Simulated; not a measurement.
# TaNbW (Fmm2): equation of state

How stiff is TaNbW in PBEsol, and what volume does it want? The cell is scaled to several volumes.

Program: an electronic-structure code. These are calculated values, not measurements. Logs are shortened: lines on timing, memory, paths and dates and some standing lists are left out, and cuts for length are marked.

## 1. The structure

The structure is orthorhombic, space group Fmm2 (No. 42). Conventional cell: a = 3.232 Å, b = 4.674 Å, c = 13.761 Å, α = 90.00°, β = 90.00°, γ = 90.00°. Around W (site symmetry mm2) lie 2 Ta at 2.75 Å and 2 Nb at 2.78 Å and 4 W at 2.84 Å. Around Ta (site symmetry mm2) lie 2 W at 2.75 Å and 4 Ta at 2.84 Å and 2 Nb at 2.89 Å. Nb (site symmetry mm2) has 2 W at 2.78 Å and 4 Nb at 2.84 Å and 2 Ta at 2.89 Å as nearest neighbours.

The cell comes from a database or a generator and needn't be the stable form of this composition.

## 2. Equation of state, PBEsol

Potentials or basis: all-electron LAPW, scalar-relativistic.

No new run: the results of the series are fitted here.

What came out:

| Item | Value |
| --- | --- |
| Equilibrium volume | 16.87 Å³/atom |
| Bulk modulus at fixed shape and positions | 231 GPa |
| Pressure derivative of the bulk modulus | 3.9 |

Energy against volume, from the lowest point:
| volume (Å³/atom) | energy (meV/atom) |
| --- | --- |
| 16.283 | 14.92 |
| 16.630 | 1.98 |
| 16.976 | 0.00 |
| 17.323 | 7.97 |
| 17.669 | 24.95 |
| 18.016 | 50.08 |
| 18.362 | 82.58 |

Caveat: the cell was scaled at fixed shape and fractional positions, which overstates the stiffness of a crystal with free parameters, most of all of layers and chains. The run has no spin-orbit coupling, so splittings on Ta, W are missing.

Run time: the PBEsol equation of state behind this (3 atoms in its input) took 25 min on 2 threads of Intel Xeon Platinum 8259CL (Skylake/Cascade Lake). The host was shared, and the program was a development build.
